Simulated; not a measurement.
**Ti4N3O: properties of a relaxed candidate**

Aim: for this structure of Ti4N3O, compute bands, density of states and charges, tighten the relaxation and compute its phonons.

Computed with an electronic-structure code (DFT PBE, scalar-relativistic, plane waves, PAW, unless a step's input says otherwise).

1 further run of the same task is left out (set aside as unsound or not needed).

### Step 1. Starting point

Symmetry: P4/mmm, No. 123, tetragonal system. Conventional cell: a = 3.011 Å, b = 3.011 Å, c = 8.520 Å, α = 90.00°, β = 90.00°, γ = 90.00°. Ti (site symmetry 4/mmm) has 2 N at 2.12 Å and 4 O at 2.13 Å as nearest neighbours. Ti (site symmetry 4mm) is surrounded by 5 N at 2.05 to 2.13 Å and 1 O at 2.21 Å. Ti (site symmetry 4/mmm) has 6 N at 2.13 to 2.14 Å as nearest neighbours. N (site symmetry 4mm) is surrounded by 6 Ti at 2.12 to 2.14 Å. Around N (site symmetry 4/mmm) lie 6 Ti at 2.05 to 2.13 Å. O (site symmetry 4/mmm) is surrounded by 6 Ti at 2.13 to 2.21 Å.

Coordinates:

```cif
data_structure
_symmetry_space_group_name_H-M 'P4/mmm'
_symmetry_Int_Tables_number 123
_cell_length_a 3.0112
_cell_length_b 3.0112
_cell_length_c 8.5199
_cell_angle_alpha 90.000
_cell_angle_beta 90.000
_cell_angle_gamma 90.000
_cell_volume 77.25
loop_
_atom_site_label
_atom_site_type_symbol
_atom_site_symmetry_multiplicity
_atom_site_Wyckoff_symbol
_atom_site_fract_x
_atom_site_fract_y
_atom_site_fract_z
_atom_site_occupancy
Ti1 Ti 1 a 0.00000 0.00000 0.00000 1
Ti2 Ti 2 h 0.50000 0.50000 0.25994 1
Ti3 Ti 1 b 0.00000 0.00000 0.50000 1
N1 N 2 g 0.00000 0.00000 0.24834 1
N2 N 1 d 0.50000 0.50000 0.50000 1
O1 O 1 c 0.50000 0.50000 0.00000 1
```

The cell was relaxed beforehand at this level, from a generated guess; it needn't be the stable form of this composition. At a tolerance of 0.05 Å it has space group P4/mmm (No. 123); it has 9.66 Å³/atom, an uncorrected energy of -1.88 eV/atom over the elements.

### Step 2. Static run: bands, density of states and charges

input.yaml

```yaml
crystal:
  lattice:
    - [3.0111523017, 0.0, 0.0]
    - [0.0, 3.0111523017, 0.0]
    - [0.0, 0.0, 8.5198966896]
  atoms:
    - { symbol: Ti, position: [0.0, 0.0, 0.0] }
    - { symbol: Ti, position: [0.5, 0.5, 0.2599444896] }
    - { symbol: Ti, position: [0.0, 0.0, 0.5] }
    - { symbol: Ti, position: [0.5, 0.5, 0.7400555104] }
    - { symbol: "N", position: [0.0, 0.0, 0.2483437727] }
    - { symbol: "N", position: [0.5, 0.5, 0.5] }
    - { symbol: "N", position: [0.0, 0.0, 0.7516562273] }
    - { symbol: O, position: [0.5, 0.5, 0.0] }
basis:
  ecutwfc: 420
kpoints:
  mp_grid: { grid: [12, 12, 6] }
  band_path:
    path:
      - [[0.0, 0.0, 0.0], [0.0, 0.5, 0.0], [0.5, 0.5, 0.0], [0.0, 0.0, 0.0], [0.0, 0.0, 0.5], [0.0, 0.5, 0.5], [0.5, 0.5, 0.5], [0.0, 0.0, 0.5]]
      - [[0.0, 0.5, 0.0], [0.0, 0.5, 0.5]]
      - [[0.5, 0.5, 0.0], [0.5, 0.5, 0.5]]
    npoints: 14
hamiltonian:
  xc: pbe
scf:
  occupations: { method: gaussian, width: 0.1 }
  n_extra_bands: 20
output:
  forces: true
  stress: true
  eigenvalues: true
  populations: true
  dos: { projected: true, de: 0.02, nscf_kmesh: { grid: [15, 15, 8] } }
  bader: true
  write_density: true
  write_potential: true
  elf: true
  volumetric_format: npy
```

Started as:

```
dft run input.yaml --threads 1 --pin off --max-ram 2560MiB --backend cpu --events-out ev --progress --plain --runs-dir out
```

What it wrote:

```text
Warning: RAYON_NUM_THREADS=1 ignored (pool sized by the plan → 1); use --threads N
scf.n_extra_bands = 20 over 35 filled bands (N_el = 69.0): the run solves 55 bands
Engine: dft, x86_64-unknown-linux-gnu
Pseudopotentials: kind: paw
Pseudopotential: Ti, paw, valence charge 12, recommended cutoff 420 eV (normal), Ti.paw
Pseudopotential: N, paw, valence charge 5, recommended cutoff 420 eV (normal), N.paw
Pseudopotential: O, paw, valence charge 6, recommended cutoff 420 eV (normal), O.paw
Functional definition: PBE
  parameter kappa = 0.804
  parameter beta = 0.06672455060314922
  exchange = pbe_x(kappa = kappa, mu = beta*pi^2/3)
  correlation = pbe_c(beta = beta)
Crystal: 8 atoms, lattice volume = 77.250 Å³
Basis set: ecut = 420 eV, 1477 PW (Γ), exchange–correlation on 48×48×120 points (8 copies of the dense FFT grid, shifted against one another)
Bands: 55, of which v1, the nominal top of the filled ones, is band 35 counted from 1 (34 counted from 0)
Symmetry: 16 space group operations
Space group: P4/mmm (ITA 123), of the structure as read, at distance tolerance 4.3e-5 Å
k-points: 112 of 864
Non-local potential: Ti, projectors of the file, l = 0: 3, l = 1: 2, l = 2: 3, l = 3: 1
Non-local potential: N, projectors of the file, l = 0: 2, l = 1: 2, l = 2: 1
Non-local potential: O, projectors of the file, l = 0: 2, l = 1: 2, l = 2: 1
PAW form: soft (Blöchl's): semilocal exchange-correlation on the pseudo side does not see the compensation charge
PAW one-centre angular grid: Ti, 590 points (default); XC on 64 Gauss nodes
PAW one-centre angular grid: N, 110 points (default); XC on 64 Gauss nodes
PAW one-centre angular grid: O, 110 points (default); XC on 64 Gauss nodes
Initial density: superposition of atomic densities (neutral atoms: chi_scale 0, normalization atom), corrected by the library's trained network
Initial wavefunctions: pseudopotential atomic-orbital guess
Functional: x = pbe(κ = 0.804, μ = 0.2195149727645171), c = pbe(β = 0.06672455060314922)
SCF iter   1: F=—  HF=-11730.695104 eV  |F-HF|=—  |Δ(HF+E_count)|=         —  Δρ=4.59e-3  dr2=4.16e-2  ethr=1.77e-3  ⟨swp⟩=5.6  Hψ=23090  notcnv=0  defer=176
preconditioner: auto → Kerker (q_TF=auto, 2.677 Å⁻¹)  [metal: Δε(μ)=0.017 eV  Ē_g=10.724 eV  σ=0.100 eV  W_gap=0.10  n_scr=26 (ndim 8)  ℏωp=25.7 eV  f_vac=0.000  D(μ)=4.18/eV (n_scr^D=48)]
SCF iter   2: F=—  HF=-11730.693079 eV  |F-HF|=—  |Δ(HF+E_count)|=   2.03e-3  Δρ=2.42e-3  dr2=1.40e-2  ethr=6.03e-5  ⟨swp⟩=1.0  Hψ=7168  notcnv=0  defer=205
SCF iter   3: F=—  HF=-11730.692491 eV  |F-HF|=—  |Δ(HF+E_count)|=   5.88e-4  Δρ=3.43e-4  dr2=3.42e-4  ethr=2.03e-5  ⟨swp⟩=1.2  Hψ=4790  notcnv=0  defer=205
SCF iter   4: F=—  HF=-11730.692461 eV  |F-HF|=—  |Δ(HF+E_count)|=   3.03e-5  Δρ=9.81e-5  dr2=1.19e-5  ethr=4.96e-7  ⟨swp⟩=1.3  Hψ=4825  notcnv=0  defer=205
SCF iter   5: F=—  HF=-11730.692196 eV  |F-HF|=—  |Δ(HF+E_count)|=   2.64e-4  Δρ=2.86e-5  dr2=1.08e-6  ethr=1.73e-8  ⟨swp⟩=2.0  Hψ=8165  notcnv=0  defer=207
SCF iter   6: F=—  HF=-11730.692196 eV  |F-HF|=—  |Δ(HF+E_count)|=   1.38e-7  Δρ=7.91e-6  dr2=1.56e-7  ethr=1.45e-10  ⟨swp⟩=11.6  Hψ=33811  notcnv=0
SCF iter   7: F=-11730.692196 eV  HF=-11730.692196 eV  |F-HF|=9.93e-9  |Δ(HF+E_count)|=   1.96e-8  Δρ=2.61e-6  dr2=1.31e-8  ethr=1.45e-10  ⟨swp⟩=6.4  Hψ=25062  notcnv=0
SCF 1 converged in 7 iterations: F = -11730.692196 eV  dr2 = 1.31e-8
NSCF: frozen V_eff on 129 k-points
NSCF: frozen V_eff on 180 k-points
SCF converged after 7 iterations
Free energy (F): -11730.692196 eV
Harris-Foulkes:  -11730.692196 eV  (|F-HF|=9.93e-9)
Internal energy: -11730.671401 eV  (E = F + TS)
E sigma→0 (E₀):  -11730.681799 eV
Entropy (-TS):   -0.020795 eV (-2.599 meV/atom)
Fermi energy:    17.139529 eV
--- Per-component energies (eV) ---
  E_band       = -380.739505
  E_kinetic    = 1670.974370
  E_local      = -3298.113537  (includes V_loc(G=0)·N_el)
  E_nonlocal   = 211.223667
  E_hartree    = 1315.639632
  E_xc         = -651.966270
  E_vxc        = -822.367033  (∫ρ·V_xc dr)
  E_paw        = -4728.683697  (= ΣΔE_a)
  E_vpaw       = -773.738859  (= ΣTr[D̂ρ^β])
  E_aug_tail   = 0.003259  (compensation charges beyond the density's cutoff)
  E_ewald      = -6249.748825
  E_smearing   = -0.020795  (= −TS)
  E_closure    = 0.000000  (closes the sum)
  Σ components = -11730.692196   (vs F -11730.692196, Δ=0.00e0)
--- Forces (eV/Å), atoms counted from 1 ---
  atom   1  Ti    -0.00000000     0.00000000     0.00000000
  atom   2  Ti     0.00000000     0.00000000    -0.00024521
  atom   3  Ti     0.00000000     0.00000000     0.00000000
  atom   4  Ti     0.00000000     0.00000000     0.00024521
  atom   5  N      0.00000000     0.00000000    -0.00017474
  atom   6  N     -0.00000000    -0.00000000     0.00000000
  atom   7  N      0.00000000     0.00000000     0.00017474
  atom   8  O      0.00000000     0.00000000     0.00000000
  max |Σ_I F_I| component: 2.39e-29 eV/Å
--- Stress (GPa, compression-positive) ---
        0.005476       0.000000       0.000000
        0.000000       0.005476       0.000000
        0.000000       0.000000       0.000725
  P = ⅓ Tr σ = 0.0039 GPa (0.039 kbar)
--- Band table (eV; the first three rows and the last of 112) ---
  k-point 0: bands = ["-40.9522", "-40.7045", "-40.6910", "-40.5228", "-17.3623", "-17.1545", "-17.1545", "-17.0896", "-17.0877", "-16.8787", "-16.8787", "-16.8389", "-16.8389", "-16.7036", "-16.6765", "-16.6765", "-4.4390", "0.2947", "1.0875", "1.2181", "9.5026", "10.8564", "11.2146", "11.2934", "11.2934", "13.7342", "13.7342", "13.7789", "13.7789", "13.9588", "14.1545", "14.5635", "14.5635", "14.9339", "15.1117", "16.4313", "16.4313", "16.4610", "17.6114", "17.6699", "18.0398", "18.1748", "18.6907", "18.7043", "18.7043", "18.7369", "18.7758", "18.7758", "19.5303", "19.5303", "20.4420", "20.8421", "21.5710", "24.6284", "25.4305"]
  k-point 1: bands = ["-40.9522", "-40.7058", "-40.6897", "-40.5229", "-17.3591", "-17.1543", "-17.1543", "-17.1389", "-17.0366", "-16.8813", "-16.8813", "-16.8361", "-16.8361", "-16.7087", "-16.6769", "-16.6769", "-4.4378", "0.3047", "1.0236", "1.2671", "9.4910", "10.9115", "11.2943", "11.2943", "11.3059", "13.7195", "13.7195", "13.8265", "13.8265", "13.8476", "13.9917", "14.4831", "14.4831", "14.7161", "15.3425", "16.4133", "16.5582", "16.5582", "17.6273", "17.9105", "17.9626", "18.2498", "18.3795", "18.3795", "18.7002", "18.7231", "19.0105", "19.0105", "19.5381", "19.5381", "20.3703", "20.9048", "21.6819", "24.1884", "25.7095"]
  k-point 2: bands = ["-40.9521", "-40.7080", "-40.6874", "-40.5230", "-17.3518", "-17.1770", "-17.1540", "-17.1540", "-16.9947", "-16.8857", "-16.8857", "-16.8311", "-16.8311", "-16.7200", "-16.6777", "-16.6777", "-4.4354", "0.3266", "0.9377", "1.3210", "9.4797", "10.9017", "11.2958", "11.2958", "11.7267", "13.1605", "13.7070", "13.7070", "13.9358", "13.9358", "14.0894", "14.3021", "14.3021", "14.4611", "15.6220", "16.2878", "16.8582", "16.8582", "17.6738", "17.8522", "17.9822", "17.9822", "18.3469", "18.3517", "18.6899", "18.7196", "19.1696", "19.1696", "19.5543", "19.5543", "20.2376", "21.0062", "22.0126", "23.4524", "25.9954"]
  k-point 111: bands = ["-40.8847", "-40.6297", "-40.6295", "-40.4786", "-17.4295", "-17.4295", "-17.1935", "-17.1935", "-17.1875", "-17.0730", "-17.0730", "-17.0120", "-17.0079", "-16.8933", "-16.8933", "-16.7851", "-4.0622", "1.4954", "1.6242", "1.6388", "9.7611", "9.7611", "10.4663", "11.2799", "11.2799", "12.0980", "12.0980", "12.1682", "12.1682", "12.4210", "12.5326", "12.6972", "15.1339", "15.1339", "16.2695", "16.2695", "18.8589", "18.8589", "18.8919", "19.0834", "19.2305", "19.3703", "19.3703", "19.4477", "19.4496", "19.5279", "19.5386", "19.7242", "20.2442", "20.5111", "20.6956", "20.8967", "27.0714", "27.0714", "27.3068"]
--- Löwdin populations: 8 sites ---
  site symbol       q [e]
     0     Ti     11.1409
     1     Ti     11.1718
     2     Ti     11.1875
     3     Ti     11.1718
     4      N      5.8102
     5      N      5.7500
     6      N      5.8102
     7      O      6.6946
  spilling = 0.003813 (of n_electrons = 69.000000)
--- Bader charges: 8 sites ---
  site symbol  charge [e]  shift [e]
     0     Ti      1.6720     0.0000
     1     Ti      1.7145     0.0003
     2     Ti      1.6914     0.0000
     3     Ti      1.7145     0.0003
     4      N     -1.7883     0.0001
     5      N     -1.7665     0.0008
     6      N     -1.7882     0.0001
     7      O     -1.4494     0.0003
  estimated error of the sums over rays = 7.0e-4 e
```

Wall time 2.4 min (1 thread of Intel Xeon at 2.70GHz, shared host); peak memory 0.76 GiB.

Site by site:

```
atom  Löwdin electrons  Bader charge (e)  Bader volume (Å³)
 Ti1             11.14             +1.67                8.6
 Ti2             11.17             +1.71                8.1
 Ti3             11.19             +1.69                8.1
 Ti4             11.17             +1.71                8.1
  N5              5.81             -1.79               11.5
  N6              5.75             -1.77               10.9
  N7              5.81             -1.79               11.5
  O8              6.69             -1.45               10.5
```

The Löwdin counts miss 0.26 of the 69 electrons, which the atomic orbitals do not span, so they are no charges.

bands.tsv at the labelled points (eV, zero at the Fermi level; the bands nearest the Fermi level):

```
point  band 32  band 33  band 34  band 35  band 36  band 37  band 38  band 39
    Γ    -2.58    -2.58    -2.21    -2.03    -0.71    -0.71    -0.68     0.47
    X    -5.11     0.58     0.72     0.81     1.04     1.51     1.53     1.59
    M    -3.35    -3.13    -3.13     0.65     0.65     0.67     0.67     1.53
    Γ    -2.58    -2.58    -2.21    -2.03    -0.71    -0.71    -0.68     0.47
    Z    -3.00    -2.89    -2.89    -1.36    -0.95    -0.06    -0.06     0.59
    R    -5.24     0.69     0.94     0.99     1.03     1.04     1.07     1.30
    A    -4.44    -2.01    -2.01    -0.87    -0.87     1.72     1.72     1.75
    Z    -3.00    -2.89    -2.89    -1.36    -0.95    -0.06    -0.06     0.59
    X    -5.11     0.58     0.72     0.81     1.04     1.51     1.53     1.59
    R    -5.24     0.69     0.94     0.99     1.03     1.04     1.07     1.30
    M    -3.35    -3.13    -3.13     0.65     0.65     0.67     0.67     1.53
    A    -4.44    -2.01    -2.01    -0.87    -0.87     1.72     1.72     1.75
```

Counts of states by energy window (eV from the Fermi level), total and by projection:

| from | to | total | Ti 3d | N 2p | O 2p |
| --- | --- | --- | --- | --- | --- |
| -8 | -7 | 4.18 | 0.75 | 0.69 | 2.36 |
| -7 | -6 | 4.33 | 0.92 | 1.93 | 1.07 |
| -6 | -5 | 7.45 | 2.23 | 4.62 | 0.29 |
| -5 | -4 | 5.25 | 1.52 | 3.43 | 0.14 |
| -4 | -3 | 1.29 | 0.31 | 0.89 | 0.05 |
| -3 | -2 | 0.51 | 0.39 | 0.10 | 0.01 |
| -2 | -1 | 1.43 | 1.20 | 0.16 | 0.05 |
| -1 | 0 | 3.07 | 2.61 | 0.31 | 0.08 |
| 0 | 1 | 5.68 | 5.01 | 0.38 | 0.17 |
| 1 | 2 | 11.07 | 9.89 | 0.70 | 0.18 |
| 2 | 3 | 7.87 | 6.51 | 0.79 | 0.16 |
| 3 | 4 | 5.20 | 3.58 | 0.77 | 0.19 |
| 4 | 5 | 4.44 | 2.75 | 1.09 | 0.10 |
| 5 | 6 | 1.11 | 0.51 | 0.31 | 0.01 |

Below -8 eV lie 41 or so more states.

Density in a lattice plane of the grid's cell (edges 3.01 and 8.52 Å, at 0.500 of the third edge), which holds Ti and N and O.

Ten even steps from '0' (0.12 e/Å³) to '9' (9.97 e/Å³):
```
00024200
00000000
00000000
00035300
00179710
00058500
00001000
00000000
00012100
00023200
00012100
00000000
00001000
00058500
00179710
00035300
00000000
00000000
00024200
00047400
```
Columns run along the first of these edges and rows up along the second, over one cell in 8 and 20 even steps from the bottom left corner. Atoms in the plane (fractional): Ti at (0.50, 0.26), Ti at (0.50, 0.74), N at (0.50, 0.50), O at (0.50, 0.00).

ELF in the same plane.

Ten even steps from ' ' (0.03) to '@' (0.81):
```
..::%%@@@@@@%%::
....--**##**--..
....  ......  ..
..  ::######::  
..  ++++  ++++  
..  ==##==##==  
....  ::--::  ..
..::==******==::
..--@@@@##@@@@--
..==@@##  ##@@==
..--@@@@##@@@@--
..::==******==::
....  ::--::  ..
..  ==##==##==  
..  ++++  ++++  
..  ::######::  
....  ......  ..
....--**##**--..
..::%%@@@@@@%%::
..--@@%%::%%@@--
```
Columns run along the first of these edges and rows up along the second, over one cell in 8 and 20 even steps from the bottom left corner. Atoms in the plane (fractional): Ti at (0.50, 0.26), Ti at (0.50, 0.74), N at (0.50, 0.50), O at (0.50, 0.00).

Both are smooth fields of the valence electrons: close to the nuclei they are not physical.

The highest ELF values outside the cores: 0.83 in the shell around O, 0.6 Å from O; 0.82 in the shell around N, 0.7 Å from N.

### Step 3. Relaxing to 0.001 eV/Å, on the response runs' mesh and smearing

input.yaml

```yaml
crystal:
  lattice:
    - [3.0111523017, 0.0, 0.0]
    - [0.0, 3.0111523017, 0.0]
    - [0.0, 0.0, 8.5198966896]
  atoms:
    - { symbol: Ti, position: [0.0, 0.0, 0.0] }
    - { symbol: Ti, position: [0.5, 0.5, 0.2599444896] }
    - { symbol: Ti, position: [0.0, 0.0, 0.5] }
    - { symbol: Ti, position: [0.5, 0.5, 0.7400555104] }
    - { symbol: "N", position: [0.0, 0.0, 0.2483437727] }
    - { symbol: "N", position: [0.5, 0.5, 0.5] }
    - { symbol: "N", position: [0.0, 0.0, 0.7516562273] }
    - { symbol: O, position: [0.5, 0.5, 0.0] }
basis:
  ecutwfc: 420
kpoints:
  mp_grid: { grid: [12, 12, 6] }
hamiltonian:
  xc: pbe
scf:
  occupations: { method: fermi_dirac, width: 0.15 }
output:
  forces: true
  stress: true
  eigenvalues: true
relax:
  adjacent_minimum: "off"
  f_tol: 0.001
  max_steps: 60
  cell: { stress_tol: 0.01 }
```

Started as:

```
dft run input.yaml --threads 1 --pin off --max-ram 2560MiB --backend cpu --events-out ev --progress --plain --runs-dir out
```

What it wrote, cut to the lines that bear on the results:

```text
Warning: RAYON_NUM_THREADS=1 ignored (pool sized by the plan → 1); use --threads N
band count auto-derived: 44 (N_el = 69.0; filled up to band 35; 43 by the electrons, moments and atoms)
[...]
[... 5 set-up lines as earlier in the session ...]
[...]
Crystal: 8 atoms, lattice volume = 77.250 Å³
Basis set: ecut = 420 eV, 1477 PW (Γ), exchange–correlation on 48×48×120 points (8 copies of the dense FFT grid, shifted against one another)
Bands: 44, of which v1, the nominal top of the filled ones, is band 35 counted from 1 (34 counted from 0)
[... 1 set-up line as earlier in the session ...]
[...]
--- Relaxed structure (5 steps of the walk, 5 accepted, 2 SCFs on fresh bases) ---
  F+E_penalty+E_count = -11730.83209922 eV   max|allowed force component| = 4.295e-4 eV/Å   (the final SCF, on the basis selected at the relaxed cell)
  cell:  # Å, volume = 77.3788 Å³
    - [3.011681665922665, 2.6595203792339996e-37, 0.0]
    - [2.6595203792339996e-37, 3.011681665922665, 0.0]
    - [0.0, 0.0, 8.531081458838521]
  atoms:
    - { symbol: Ti, position: [-1.77037437726728e-36, -7.319629453971665e-38, -1.9883643619487775e-22] }
    - { symbol: Ti, position: [0.5, 0.5, 0.2599321101060334] }
    - { symbol: Ti, position: [-2.7697477853828775e-36, -4.977348028700731e-38, 0.49999999999999994] }
    - { symbol: Ti, position: [0.5, 0.5, 0.7400678898939663] }
    - { symbol: N, position: [-3.0254468409749544e-37, 2.0006987174189216e-37, 0.24833523271349126] }
    - { symbol: N, position: [0.5, 0.5, 0.49999999999999994] }
    - { symbol: N, position: [-3.0254468409749544e-37, 1.1418621948195795e-37, 0.7516647672865088] }
    - { symbol: O, position: [0.5, 0.5, -1.9883643619487775e-22] }
```

It took 4.6 min on 1 thread of Intel Xeon at 2.70GHz, shared host; peak memory 0.6 GiB.

Step by step:

| step | E - E(step 1) (eV/cell) | largest force component (eV/Å) | pressure (GPa) | volume (Å³) |
| --- | --- | --- | --- | --- |
| 1 | 0.0000 | 0.0144 | 0.44 | 77.25 |
| 2 | 0.0001 | 0.0056 | 0.09 | 77.35 |
| 3 | 0.0002 | 0.0008 | -0.01 | 77.38 |
| 4 | 0.0002 | 0.0002 | -0.01 | 77.38 |
| 5 | -0.0003 | 0.0002 | 0.00 | 77.38 |
| 6 | -0.0002 | 0.0004 | 0.00 | 77.38 |
| 7 | -0.0002 | 0.0004 | 0.00 | 77.38 |

Step 1 is the start. Steps 5, 7 each repeat the geometry before them on a plane-wave basis chosen anew, so the energy can jump there without any move.

|  | before | after | change |
| --- | --- | --- | --- |
| a (Å) | 3.011 | 3.012 | 0.0 % |
| b (Å) | 3.011 | 3.012 | 0.0 % |
| c (Å) | 8.520 | 8.531 | +0.1 % |
| volume (Å³/atom) | 9.66 | 9.67 | +0.2 % |
| shortest distance (Å) | 2.045 | 2.048 | +0.1 % |
| space group (0.01 Å) | P4/mmm | P4/mmm | same |

The run keeps the 16 symmetry operations of the start, so it could not have lowered the symmetry.

(Continued in part 2 of 2.)
